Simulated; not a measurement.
## LiBH₄, space group F-43m: a charge-density difference against the sublattices, step by step

With the program, Python API.

Notebook, run cell by cell (the value of a cell's last expression is shown):

```python
import dft as az
import numpy as np
```

```python
vectors0 = np.array([
    [0.0, 2.85532, 2.85532],
    [2.85532, 0.0, 2.85532],
    [2.85532, 2.85532, 0.0],
])
sites = [
    ("Li", (0.0, 0.0, 0.0)),
    ("B", (0.5, 0.5, 0.5)),
    ("H", (0.37679, 0.37679, 0.37679)),
    ("H", (0.86964, 0.37679, 0.37679)),
    ("H", (0.37679, 0.37679, 0.86964)),
    ("H", (0.37679, 0.86964, 0.37679)),
]
```

```python
def on_lattice(cell):
    crystal = az.Crystal(lattice=az.Lattice.of(cell))
    for symbol, position in sites:
        crystal = crystal.atom(symbol, position)
    return crystal
```

```python
# same cell, cutoff and mesh for the crystal and its parts
def solve(crystal):
    return (
        crystal.calculation()
        .functional("PBEsol")
        .occupations("fermi_dirac", width=0.05)
        .scf(max_iterations=80, extra_bands=8)
        .basis(460, grid_basis="typed")
        .kpoints(6, 6, 6)
        .density()
        .run(threads=1)
    )
```

```python
whole = solve(on_lattice(vectors0))
difference = whole.density().channels[0].density_e_per_ang3.copy()
binding = whole.report["free_energy_ev"]
for element in ["Li", "B", "H"]:
    part = az.Crystal(lattice=az.Lattice.of(vectors0))
    for symbol, position in sites:
        if symbol == element:
            part = part.atom(symbol, position)
    alone = solve(part)
    difference -= alone.density().channels[0].density_e_per_ang3
    binding -= alone.report["free_energy_ev"]
    print(f"{element} sublattice: {alone.report['n_electrons']:g} electrons, {alone.report['n_iterations']} iterations")
```

    DeckWarning: the atoms were moved onto the symmetric positions of the space group found under crystal.symmetry.tolerance 1.0e-5 (fractional; no operation is sought that the atoms, as they stand in a round, miss by more than twice it, and no atom is moved by as much as it), and the run uses the moved positions. Before a round's move an operation carried an atom to 2.69e-5 Å from where it should [...]
    Li sublattice: 3 electrons, 6 iterations
    B sublattice: 3 electrons, 6 iterations
    H sublattice: 4 electrons, 6 iterations

```python
voxel = abs(np.linalg.det(vectors0)) / difference.size
print(f"energy of the crystal less its unpolarised sublattices: {binding / len(sites):.4f} eV/atom")
print(f"net charge of the difference {difference.sum() * voxel:.5f} e, charge rearranged {0.5 * np.abs(difference).sum() * voxel:.3f} e")
print(f"extremes {difference.min():.4f} and {difference.max():.4f} e/A^3")
for (symbol, position) in sites:
    index = tuple(int(round(p * n)) % n for p, n in zip(position, difference.shape))
    print(f"  change of the pseudo-density at the grid point nearest {symbol}: {difference[index]:+.4f} e/A^3")
```

    energy of the crystal less its unpolarised sublattices: -2.4476 eV/atom
    net charge of the difference -0.00000 e, charge rearranged 1.040 e
    extremes -0.2146 and 0.7431 e/A^3
      change of the pseudo-density at the grid point nearest Li: -0.0348 e/A^3
      change of the pseudo-density at the grid point nearest B: -0.2146 e/A^3
      change of the pseudo-density at the grid point nearest H: +0.5913 e/A^3
      change of the pseudo-density at the grid point nearest H: +0.7275 e/A^3
      change of the pseudo-density at the grid point nearest H: +0.7275 e/A^3
      change of the pseudo-density at the grid point nearest H: +0.7275 e/A^3

Reading the output:
- These settings explore the input space; cutoff and mesh may be short of convergence.
- Grid values close to the nuclei reflect the PAW or pseudopotential construction, not the all-electron fields.
- The structure comes from a database of computed cells and needn't be a stable or known phase.
- Warnings are shown shortened and without file and line.
- Charge moved counts every rearrangement, bonding and polarisation too, and is no transfer between atoms; the bare sublattices are artificial references. Values near the nuclei depend on the potentials.
- Hardware and time: 2.3 s on 1 thread of Arm Neoverse V2 (shared host), peak memory 0.34 GiB.
